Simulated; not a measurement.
**CH6AlNS: one molecule under many settings**

Aim: run CH6AlNS under a spread of inputs, and see what each costs and gives.

Program: an electronic-structure code, Gaussian basis. Level of theory: the settings change from run to run. These are calculated values, not measurements.

## (1) The relaxed structure

The geometry comes from an earlier relaxation with PBE0-D4 in a triple-zeta def2 set; it is a stationary point, not always the lowest conformer.

10 atoms, charge 0, spin multiplicity 1.

Atoms are counted from 1 here; the program's logs count them from 0.

Bond lengths: N1–C2 1.524 Å, N1–Al3 1.994 Å, N1–H5 1.013 Å, N1–H6 1.012 Å, C2–Al3 1.969 Å, C2–S4 1.757 Å, C2–H7 1.087 Å, Al3–H8 1.584 Å, Al3–H9 1.585 Å, S4–H10 1.353 Å. Angles: C2–N1–Al3 66.5°, C2–N1–H5 110.9°, C2–N1–H6 114.5°, Al3–N1–H5 117.6°, Al3–N1–H6 128.5°, H5–N1–H6 109.7°, N1–C2–Al3 68.2°, N1–C2–S4 115.3°, N1–C2–H7 109.2°, Al3–C2–S4 124.6°, Al3–C2–H7 116.3°, S4–C2–H7 113.7°, N1–Al3–C2 45.2°, N1–Al3–H8 110.3°, N1–Al3–H9 111.7°, C2–Al3–H8 118.7°, C2–Al3–H9 115.9°, H8–Al3–H9 125.1° and more.

Geometry (Å):

```xyz
10
CH6AlNS
N    -0.93392    0.04030   -0.15279
C     0.53962    0.43095   -0.14580
Al    0.08234   -0.72244    1.38349
S     1.45978   -0.08989   -1.54866
H    -1.14079   -0.57500   -0.93091
H    -1.57536    0.82297   -0.15669
H     0.62569    1.49423    0.06236
H     0.22892   -2.29100    1.22208
H    -0.25544    0.02581    2.73981
H     1.05236    0.81286   -2.46989
```

## (2) BHLYP/def2-mTZVPP

Set apart from the defaults: D3(BJ) with three-body dispersion.

in.yaml

```yaml
crystal:
  periodic: [false, false, false]
  atoms:
    - {symbol: N, position_ang: [-0.933923, 0.040300, -0.152790]}
    - {symbol: C, position_ang: [0.539623, 0.430949, -0.145800]}
    - {symbol: Al, position_ang: [0.082335, -0.722443, 1.383491]}
    - {symbol: S, position_ang: [1.459778, -0.089889, -1.548665]}
    - {symbol: H, position_ang: [-1.140790, -0.574998, -0.930907]}
    - {symbol: H, position_ang: [-1.575358, 0.822972, -0.156692]}
    - {symbol: H, position_ang: [0.625689, 1.494233, 0.062361]}
    - {symbol: H, position_ang: [0.228922, -2.290998, 1.222083]}
    - {symbol: H, position_ang: [-0.255436, 0.025813, 2.739808]}
    - {symbol: H, position_ang: [1.052362, 0.812861, -2.469888]}
basis:
  gaussian: {orbitals: def2-mTZVPP}
hamiltonian: {xc: {name: BHLYP}, dispersion: d3bjatm}
```

Run with:

```
$ dft run in.yaml --threads 2 --pin off --events-out ev --progress --plain --max-ram 4352MiB
```

The log of the run:

```text
Functional definition: BHLYP
  name "BHLYP"
  cite "Becke, J. Chem. Phys. 98, 1372 (1993) doi:10.1063/1.464304"
  cite "Becke, Phys. Rev. A 38, 3098 (1988) doi:10.1103/PhysRevA.38.3098"
  cite "Lee, Yang & Parr, Phys. Rev. B 37, 785 (1988) doi:10.1103/PhysRevB.37.785"
  parameter a = 0.5
  exchange = (1 - a)*b88_x + a*exact_x
  correlation = lyp_c
1294 factors; their error is unknown
mean field evaluation 1: about -20051.6751 eV, gradient 4.5e1 eV
mean field evaluation 2: about -20050.7319 eV, gradient 4.9e1 eV
mean field evaluation 4: about -20055.9648 eV, gradient 1.2e0 eV
mean field evaluation 8: about -20056.2248 eV, gradient 3.4e-1 eV
mean field evaluation 16: about -20056.2249 eV, gradient 6.7e-5 eV
mean field -20056.22490146 eV, -737.0526705310 hartree, gradient 6.7e-5 eV, S^2 0.000000; 0 other end points of the search recorded, 0 dependent functions left out
reference -20056.22508549 eV, -737.0526772943 hartree; 24, 24 occupied and 98, 98 virtual orbitals, 1294 factors
Total energy: -20056.55777639 eV, -737.0649034592 hartree
```

Wall time 1.9 s (2 threads of Arm Neoverse V1, shared host).

## (3) B3LYP/aug-cc-pVDZ

Set apart from the defaults: D4 dispersion, the search for lower states set to light.

in.yaml, as its differences from that of step 2:

```diff
@@ -14,3 +14,5 @@
 basis:
-  gaussian: {orbitals: def2-mTZVPP}
-hamiltonian: {xc: {name: BHLYP}, dispersion: d3bjatm}
+  gaussian: {orbitals: aug-cc-pVDZ}
+hamiltonian: {xc: {name: B3LYP}, dispersion: d4}
+scf: {lower_state_search: light}
+output: {forces: true}
```

The command is unchanged.

The log of the run, cut to the lines that bear on the results:

```text
Functional definition: B3LYP
  name "B3LYP"
  cite "Stephens, Devlin, Chabalowski & Frisch, J. Phys. Chem. 98, 11623 (1994) doi:10.1021/j100096a001"
  cite "Becke, Phys. Rev. A 38, 3098 (1988) doi:10.1103/PhysRevA.38.3098"
  cite "Lee, Yang & Parr, Phys. Rev. B 37, 785 (1988) doi:10.1103/PhysRevB.37.785"
  cite "Vosko, Wilk & Nusair, Can. J. Phys. 58, 1200 (1980) doi:10.1139/p80-159"
[...]
1522 factors; integrals over basis functions are off by at most 9.2e-4 eV
[...]
mean field -20058.22249665 eV, -737.1260808005 hartree, gradient 4.2e-5 eV, S^2 0.000000; 0 other end points of the search recorded, 0 dependent functions left out
[...]
reference -20058.22285436 eV, -737.1260939461 hartree; 24, 24 occupied and 130, 130 virtual orbitals, 1522 factors
Total energy: -20058.57887419 eV, -737.1391774333 hartree
Atom 0 at    -0.933923     0.040300    -0.152790 Å, force    -0.313228     0.029825    -0.147365 eV/Å
Atom 1 at     0.539623     0.430949    -0.145800 Å, force     0.042492     0.189031     0.425023 eV/Å
Atom 2 at     0.082335    -0.722443     1.383491 Å, force     0.148766    -0.298944     0.517460 eV/Å
Atom 3 at     1.459778    -0.089889    -1.548665 Å, force     0.511864    -0.453223    -0.360421 eV/Å
Atom 4 at    -1.140790    -0.574998    -0.930907 Å, force    -0.108162    -0.104806    -0.152483 eV/Å
Atom 5 at    -1.575358     0.822972    -0.156692 Å, force    -0.169617     0.151790    -0.024805 eV/Å
Atom 6 at     0.625689     1.494233     0.062361 Å, force    -0.011024     0.233833     0.020105 eV/Å
Atom 7 at     0.228922    -2.290998     1.222083 Å, force    -0.000120    -0.004993    -0.007113 eV/Å
Atom 8 at    -0.255436     0.025813     2.739808 Å, force    -0.002463     0.004613     0.003908 eV/Å
Atom 9 at     1.052362     0.812861    -2.469888 Å, force    -0.098507     0.252875    -0.274308 eV/Å
Dipole moment:    -0.483392     0.416764    -0.343601 e Å
```

Wall time 6.5 s (2 threads of Arm Neoverse V1, shared host).

Largest force 0.773 eV/Å, dipole 3.48 D.

## (4) wB97X/def2-SVP

Set apart from the defaults: atoms shaken by 0.15 Å.

in.yaml

```yaml
crystal:
  periodic: [false, false, false]
  atoms:
    - {symbol: N, position_ang: [-0.810029, -0.262363, -0.096998]}
    - {symbol: C, position_ang: [0.527610, 0.404442, 0.071583]}
    - {symbol: Al, position_ang: [-0.066125, -0.479437, 1.404595]}
    - {symbol: S, position_ang: [1.609395, -0.067697, -1.838563]}
    - {symbol: H, position_ang: [-1.110453, -0.655711, -0.871938]}
    - {symbol: H, position_ang: [-1.383407, 0.627996, -0.097256]}
    - {symbol: H, position_ang: [0.672070, 1.439905, 0.192023]}
    - {symbol: H, position_ang: [0.400298, -2.207605, 1.175785]}
    - {symbol: H, position_ang: [-0.431877, 0.023551, 2.730983]}
    - {symbol: H, position_ang: [0.934927, 0.912563, -2.363465]}
basis:
  gaussian: {orbitals: def2-SVP}
hamiltonian: {xc: {name: wB97X}}
output: {forces: true}
```

The command is unchanged.

The log of the run, cut to the lines that bear on the results:

```text
Functional definition: wB97X
  name "wB97X"
  cite "Chai & Head-Gordon, J. Chem. Phys. 128, 084106 (2008) doi:10.1063/1.2834918"
  cite "Becke, J. Chem. Phys. 107, 8554 (1997) doi:10.1063/1.475007"
[...]
  # The coefficients of nought are those of the uniform gas.
[...]
      + exact_x_lr(omega)
[...]
      + integral(e_c_pw_opposite_spin*poly(b97_u_opposite, 1, cos1, cos2, cos3, cos4))
917 factors; integrals over basis functions are off by at most 1.4e-3 eV
297 factors; integrals over basis functions are off by at most 1.2e-5 eV
[...]
mean field -20044.12561514 eV, -736.6080299600 hartree, gradient 2.3e-5 eV, S^2 0.000000; 0 other end points of the search recorded, 0 dependent functions left out
[...]
reference -20044.12558184 eV, -736.6080287363 hartree; 24, 24 occupied and 70, 70 virtual orbitals, 917 factors
Total energy: -20044.12558184 eV, -736.6080287363 hartree
Atom 0 at    -0.810029    -0.262363    -0.096998 Å, force    -2.525374     8.280835     0.924103 eV/Å
Atom 1 at     0.527610     0.404442     0.071583 Å, force     4.803970    -0.674537    -7.591045 eV/Å
Atom 2 at    -0.066125    -0.479437     1.404595 Å, force     2.629466    -8.301793     7.317185 eV/Å
Atom 3 at     1.609395    -0.067697    -1.838563 Å, force    -0.848348    -0.315499     3.965458 eV/Å
Atom 4 at    -1.110453    -0.655711    -0.871938 Å, force    -1.017661    -3.260561    -5.322057 eV/Å
Atom 5 at    -1.383407     0.627996    -0.097256 Å, force    -0.225071    -1.331223     0.022829 eV/Å
Atom 6 at     0.672070     1.439905     0.192023 Å, force    -0.932016     2.046660    -0.767902 eV/Å
Atom 7 at     0.400298    -2.207605     1.175785 Å, force    -0.445698     1.468474     0.583750 eV/Å
Atom 8 at    -0.431877     0.023551     2.730983 Å, force    -0.815950     1.004488     1.652488 eV/Å
Atom 9 at     0.934927     0.912563    -2.363465 Å, force    -0.623318     1.083156    -0.784809 eV/Å
Dipole moment:    -0.782283     0.785634    -0.449993 e Å
```

Wall time 6 s (2 threads of Arm Neoverse V1, shared host).

Largest force 11.374 eV/Å, dipole 5.75 D.

## (5) RPBE/def2-TZVP

Set apart from the defaults: multiplicity 3, density fitting with def2-universal-jkfit, D3(BJ) with three-body dispersion, relativity set to scalar, high accuracy.

in.yaml

```yaml
crystal:
  periodic: [false, false, false]
  atoms:
    - {symbol: N, position_ang: [-0.933923, 0.040300, -0.152790]}
    - {symbol: C, position_ang: [0.539623, 0.430949, -0.145800]}
    - {symbol: Al, position_ang: [0.082335, -0.722443, 1.383491]}
    - {symbol: S, position_ang: [1.459778, -0.089889, -1.548665]}
    - {symbol: H, position_ang: [-1.140790, -0.574998, -0.930907]}
    - {symbol: H, position_ang: [-1.575358, 0.822972, -0.156692]}
    - {symbol: H, position_ang: [0.625689, 1.494233, 0.062361]}
    - {symbol: H, position_ang: [0.228922, -2.290998, 1.222083]}
    - {symbol: H, position_ang: [-0.255436, 0.025813, 2.739808]}
    - {symbol: H, position_ang: [1.052362, 0.812861, -2.469888]}
basis:
  gaussian: {orbitals: def2-TZVP, fitting: {mean_field: def2-universal-jkfit}}
magnetization: {spin_polarized: true, initial_magnetization: 2}
hamiltonian: {xc: {name: RPBE}, dispersion: d3bjatm, pseudopotentials: {relativity: scalar}}
accuracy: high
output: {forces: true}
```

The command is unchanged.

The log of the run, cut to the lines that bear on the results:

```text
Functional definition: RPBE
  name "RPBE"
  cite "Hammer, Hansen & Nørskov, Phys. Rev. B 59, 7413 (1999) doi:10.1103/PhysRevB.59.7413"
  cite "Perdew, Burke & Ernzerhof, Phys. Rev. Lett. 77, 3865 (1996) doi:10.1103/PhysRevLett.77.3865"
[...]
516 factors; integrals over basis functions are off by at most 7.0e-1 eV
[...]
mean field -20089.99231777 eV, -738.2936001921 hartree, gradient 1.1e-8 eV, S^2 2.005520; 10 other end points of the search recorded, 0 dependent functions left out
[...]
reference -20089.99232201 eV, -738.2936003480 hartree; 25, 23 occupied and 147, 149 virtual orbitals, 516 factors
Total energy: -20091.28723871 eV, -738.3411876589 hartree
Relativity: scalar
Atom 0 at    -0.933923     0.040300    -0.152790 Å, force     1.402884     0.458598    -0.506807 eV/Å
Atom 1 at     0.539623     0.430949    -0.145800 Å, force    -2.247014     2.243741    -3.833071 eV/Å
Atom 2 at     0.082335    -0.722443     1.383491 Å, force     0.229747    -2.236031     3.366679 eV/Å
Atom 3 at     1.459778    -0.089889    -1.548665 Å, force     1.663968    -1.599124    -0.134645 eV/Å
Atom 4 at    -1.140790    -0.574998    -0.930907 Å, force     0.050303    -0.574339    -0.195973 eV/Å
Atom 5 at    -1.575358     0.822972    -0.156692 Å, force    -0.736134     0.770247     0.499141 eV/Å
Atom 6 at     0.625689     1.494233     0.062361 Å, force     0.343418     0.125806     0.929355 eV/Å
Atom 7 at     0.228922    -2.290998     1.222083 Å, force    -0.011976    -0.060855    -0.377491 eV/Å
Atom 8 at    -0.255436     0.025813     2.739808 Å, force    -0.164712     0.340402    -0.079938 eV/Å
Atom 9 at     1.052362     0.812861    -2.469888 Å, force    -0.530484     0.531555     0.332749 eV/Å
Dipole moment:    -0.495719     0.759258    -1.034594 e Å
```

It took 44 s on 2 threads of Arm Neoverse V1, shared host.

Largest force 4.978 eV/Å, dipole 6.61 D, ⟨S²⟩ 2.006.

(Part 1 of 2 ends here.)
